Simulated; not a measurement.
The system is HfB.

```
CELL_PARAMETERS angstrom
0.00000 2.31000 2.31000
2.31000 0.00000 2.31000
2.31000 2.31000 0.00000
ATOMIC_POSITIONS crystal
Hf 0.50000 0.50000 0.50000
B 0.00000 0.00000 0.00000
```

Base run:

| Item | Value |
| --- | --- |
| Program | unnamed code |
| Functional | PBE |
| Potentials or basis | all-electron LAPW, scalar-relativistic |
| Cutoff | 282 eV |
| Density cutoff | 1128 eV |
| Basis error allowed | 0.001 eV/atom |
| k mesh | 10 × 10 × 10 |
| Occupations | fermi-dirac, width 0.05 eV |
| Spin | no spin polarisation |

Its results: pressure 29.6 GPa.

Task: The run is repeated on the same cell with these changes: functional from PBE to LDA. What comes out?

Result: Pressure 18.0 GPa.

LDA binds more tightly than PBE, so the same cell stands under less pressure.

Caveats: the pressure on the cell as given is tens of GPa (some runs).

Not every run made on this cell is shown here.

Wall times with 2 atoms in the input: PBE single point, 9.4 s on one thread of Intel Xeon Platinum 8375C (Ice Lake); LDA band structure, 16 s on one thread of AMD EPYC 7R43 (Zen 3). Each time covers all that its run computed. The hosts were shared, and the program was a development build.
